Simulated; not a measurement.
# ZrF+ (triplet): trial inputs and their diagnosis

2 inputs are run for ZrF+ (triplet) as typed; the log has to tell whether the result can be used and what must change.

Computed with an electronic-structure code, Gaussian basis. Level: the settings change from run to run.

27 further runs of the same task are left out: 12 for a known fault of the program, 6 that didn't finish, 9 set aside as unsound or not needed.

## (1) The system

The geometry is a PBE0/def2-TZVP stationary point (not a proven minimum) of the parent state, kept for this charge and spin. No spin-orbit coupling is included. Elements past krypton take def2 core potentials.

2 atoms, charge 1, spin multiplicity 3.

Atoms are counted from 1 here; the program's logs count them from 0.

Bond lengths: Zr1–F2 1.889 Å.

## (2) Input 1

in.yaml

```yaml
crystal:
  periodic: [false, false, false]
  atoms:
    - {symbol: Zr, position_ang: [0.000000, 0.000000, 0.000000]}
    - {symbol: F, position_ang: [0.000000, 0.000000, 1.888800]}
basis:
  gaussian: {orbitals: def2-SVPD}
total_charge: 1
magnetization: {spin_polarized: false, initial_magnetization: 2}
correlation: {method: mp2, frozen_orbitals: {Zr: 0}}
scf: {lower_state_search: full}
output: {forces: true}
```

Launch:

```console
dft run in.yaml --threads 1 --pin off --events-out ev --progress --plain --max-ram 2393MiB
```

The log of the run:

```text
Functional definition: HF
  name "HF"
  cite "Fock, Z. Phys. 61, 126 (1930) doi:10.1007/BF01340294"
  parent pbe
  exchange = exact_x
  correlation = 0
Error: "frozen_orbitals" has no count for F
```

It took 0.03 s on 1 thread of Arm Neoverse V1, shared host.

What is wrong: The run was refused. The frozen-orbital counts are incomplete or too large. Cure: leave frozen_orbitals out, or give each element a count that its core has.

## (3) Input 2

in.yaml

```yaml
crystal:
  periodic: [false, false, false]
  atoms:
    - {symbol: Zr, position_ang: [0.000000, 0.000000, 0.000000]}
    - {symbol: F, position_ang: [0.000000, 0.000000, 1.888800]}
basis:
  gaussian: {orbitals: def2-TZVPP}
total_charge: 1
magnetization: {spin_polarized: false, initial_magnetization: 2}
correlation: {method: ccsdtq, electrons: all}
```

Same command.

The log of the run:

```text
Functional definition: HF
  name "HF"
  cite "Fock, Z. Phys. 61, 126 (1930) doi:10.1007/BF01340294"
  parent pbe
  exchange = exact_x
  correlation = 0
1064 factors; integrals over basis functions are off by at most 1.8e-7 eV
mean field evaluation 1: about -3954.5423 eV, gradient 8.1e1 eV
mean field evaluation 2: about -3954.5524 eV, gradient 8.1e1 eV
mean field evaluation 4: about -3965.8409 eV, gradient 1.3e1 eV
mean field evaluation 8: about -3966.3934 eV, gradient 6.6e-1 eV
mean field evaluation 16: about -3966.9973 eV, gradient 3.6e-1 eV
mean field evaluation 32: about -3967.0393 eV, gradient 7.2e-1 eV
mean field evaluation 64: about -3967.1789 eV, gradient 2.0e-6 eV
mean field evaluation 96: about -3966.3024 eV, gradient 1.9e0 eV
mean field evaluation 128: about -3966.5246 eV, gradient 9.4e0 eV
mean field evaluation 160: about -3966.9760 eV, gradient 7.2e-1 eV
mean field evaluation 192: about -3967.2440 eV, gradient 4.1e-1 eV
mean field evaluation 224: about -3967.1287 eV, gradient 4.1e0 eV
mean field evaluation 256: about -3967.0101 eV, gradient 1.4e-1 eV
mean field evaluation 288: about -3959.9173 eV, gradient 1.4e0 eV
mean field evaluation 320: about -3967.4456 eV, gradient 1.6e-6 eV
mean field evaluation 352: about -3967.1787 eV, gradient 2.5e-1 eV
mean field evaluation 384: about -3967.0103 eV, gradient 1.7e-2 eV
mean field evaluation 416: about -3965.8088 eV, gradient 5.7e0 eV
mean field evaluation 448: about -3966.2852 eV, gradient 5.8e0 eV
mean field evaluation 480: about -3959.5917 eV, gradient 8.9e0 eV
mean field evaluation 512: about -3959.9579 eV, gradient 4.9e-1 eV
mean field evaluation 544: about -3959.9533 eV, gradient 5.2e-1 eV
mean field evaluation 576: about -3960.3397 eV, gradient 4.2e-1 eV
mean field evaluation 608: about -3960.3444 eV, gradient 8.3e-4 eV
mean field evaluation 640: about -3960.3444 eV, gradient 6.4e-3 eV
mean field evaluation 672: about -3959.5336 eV, gradient 2.1e0 eV
mean field evaluation 704: about -3967.1789 eV, gradient 4.3e-3 eV
mean field evaluation 736: about -3960.2021 eV, gradient 9.1e-2 eV
mean field evaluation 768: about -3959.4801 eV, gradient 9.7e-1 eV
mean field evaluation 800: about -3960.1113 eV, gradient 5.2e-3 eV
mean field evaluation 832: about -3958.7985 eV, gradient 6.7e-2 eV
mean field evaluation 864: about -3958.8208 eV, gradient 5.4e-1 eV
mean field evaluation 896: about -3967.4455 eV, gradient 1.9e-2 eV
mean field evaluation 928: about -3961.6403 eV, gradient 1.4e1 eV
mean field evaluation 960: about -3962.2388 eV, gradient 5.4e0 eV
mean field evaluation 992: about -3966.9384 eV, gradient 1.2e-2 eV
mean field evaluation 1024: about -3967.0103 eV, gradient 4.5e-4 eV
mean field evaluation 1056: about -3965.7461 eV, gradient 2.1e0 eV
mean field evaluation 1088: about -3964.7526 eV, gradient 5.4e0 eV
mean field evaluation 1120: about -3966.3098 eV, gradient 2.4e0 eV
mean field evaluation 1152: about -3967.4456 eV, gradient 2.6e-4 eV
mean field evaluation 1184: about -3959.6150 eV, gradient 1.4e1 eV
mean field evaluation 1216: about -3967.0896 eV, gradient 2.8e0 eV
mean field evaluation 1248: about -3960.2026 eV, gradient 4.8e-2 eV
mean field evaluation 1280: about -3960.3445 eV, gradient 2.4e-3 eV
mean field evaluation 1312: about -3967.4455 eV, gradient 2.9e-2 eV
mean field evaluation 1344: about -3967.1983 eV, gradient 3.1e-1 eV
mean field evaluation 1376: about -3966.9877 eV, gradient 5.3e-1 eV
mean field evaluation 1408: about -3965.9621 eV, gradient 1.0e-3 eV
mean field evaluation 1440: about -3962.9966 eV, gradient 6.9e-1 eV
mean field evaluation 1472: about -3964.2733 eV, gradient 3.0e0 eV
mean field evaluation 1504: about -3961.5124 eV, gradient 1.5e1 eV
mean field evaluation 1536: about -3967.3340 eV, gradient 2.7e0 eV
mean field evaluation 1568: about -3967.4449 eV, gradient 1.3e-1 eV
mean field evaluation 1600: about -3965.5247 eV, gradient 6.9e0 eV
mean field evaluation 1632: about -3967.3038 eV, gradient 5.3e-1 eV
mean field evaluation 1664: about -3967.0101 eV, gradient 4.4e-2 eV
mean field evaluation 1696: about -3962.7610 eV, gradient 1.3e1 eV
mean field evaluation 1728: about -3965.9621 eV, gradient 1.5e-6 eV
mean field evaluation 1760: about -3967.0054 eV, gradient 2.2e-1 eV
mean field evaluation 1792: about -3966.3071 eV, gradient 8.3e-2 eV
mean field evaluation 1824: about -3963.0129 eV, gradient 3.9e-1 eV
mean field -3967.44555360 eV, -145.8009348635 hartree, gradient 1.6e-6 eV, S^2 2.000000; 26 other end points of the search recorded, 0 dependent functions left out
mean field evaluation 1856: about -3966.4004 eV, gradient 5.1e-1 eV
mean field evaluation 1888: about -3967.5495 eV, gradient 4.7e-2 eV
mean field evaluation 1920: about -3967.2583 eV, gradient 2.8e-1 eV
mean field evaluation 1952: about -3967.0680 eV, gradient 5.1e-1 eV
mean field evaluation 1984: about -3960.9448 eV, gradient 1.9e0 eV
determinant -3967.44555360 eV, -145.8009348635 hartree, with singles and doubles -3981.89642983 eV, -146.3319947698 hartree
determinant -3967.26562878 eV, -145.7943227486 hartree, with singles and doubles -3981.59840876 eV, -146.3210426978 hartree
determinant -3967.17885329 eV, -145.7911338081 hartree, with singles and doubles -3981.63854486 eV, -146.3225176719 hartree
determinant -3967.01027999 eV, -145.7849388534 hartree, with singles and doubles -3981.27473876 eV, -146.3091480443 hartree
determinant -3966.93839027 eV, -145.7822969549 hartree, with singles and doubles -3981.23757518 eV, -146.3077823082 hartree
determinant -3966.30710306 eV, -145.7590975781 hartree, with singles and doubles -3980.78913889 eV, -146.2913025785 hartree
determinant -3965.96212212 eV, -145.7464197623 hartree, with singles and doubles -3980.27853833 eV, -146.2725383540 hartree
determinant -3964.93330634 eV, -145.7086114796 hartree, with singles and doubles -3979.30083436 eV, -146.2366083958 hartree
determinant -3967.44555360 eV, -145.8009348635 hartree, with singles and doubles -3981.95116114 eV, -146.3340061084 hartree
determinant -3967.26562878 eV, -145.7943227486 hartree, with singles and doubles -3981.68253004 eV, -146.3241340975 hartree
Error: SIGTERM received: run cancelled behind 1986 evaluations of the mean field
```

Wall time 81 s (1 thread of Arm Neoverse V1, shared host).

What is wrong: The run was cut at its time limit. The job is too large for the time given. Cure: a smaller basis or space, or a lower level; a longer limit helps only where the log shows it near its end.

## (4) How the runs ended

```
input                      level                  ended                                                  cause    time
    1      MP2 on ROHF/def2-SVPD                refused  the frozen-orbital counts are incomplete or too large  0.03 s
    2  CCSDTQ on ROHF/def2-TZVPP  cut at its time limit                the job is too large for the time given    81 s
```

1 refused, 1 cut at its time limit.
